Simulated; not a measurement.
Wanted: the native input for a run.

```yaml
Task: single point
Functional: PBE
Potentials_or_basis: built-in PAW
Cutoff: "420 eV (not typed: the program's choice for these potentials)"
k_mesh: 8 × 8 × 8
Occupations: gaussian, width 0.026 eV
Spin: no spin polarisation
```

Si2Ru:

```
Ru Si
1.0
     0.00000    2.84129    2.84129
     2.84129    0.00000    2.84129
     2.84129    2.84129    0.00000
Ru Si
1 2
Direct
  0.00000 0.00000 0.00000
  0.75000 0.75000 0.75000
  0.25000 0.25000 0.25000
```

The cell comes from a database or a generator and needn't be the stable form of this composition.

One way to write it, as run:

input.yaml

```yaml
crystal:
  lattice:
    - [0.0, 2.841294, 2.841294]
    - [2.841294, 0.0, 2.841294]
    - [2.841294, 2.841294, 0.0]
  atoms:
    - { symbol: Ru, position: [0.0, 0.0, 0.0] }
    - { symbol: Si, position: [0.75, 0.75, 0.75] }
    - { symbol: Si, position: [0.25, 0.25, 0.25] }
hamiltonian:
  xc: pbe
  pseudopotentials: { kind: paw }
kpoints:
  mp_grid: { grid: [8, 8, 8] }
scf:
  occupations: { method: gaussian, width: 0.026 }
output:
  forces: true
  stress: true
  eigenvalues: true
```

Potentials or basis: built-in PAW.

Run with:

```sh
$ dft run input.yaml --threads 2 --pin off --max-ram 5632MiB --backend cpu --events-out ev --progress --plain --runs-dir out
```

Results of the run:

```
Pressure               : -0.7 GPa
Band gap on the k mesh : none (metal or under the smearing width)
```

Run time: 0.68 s on 2 threads of Arm Neoverse V2 (shared host), peak memory 0.3 GiB.
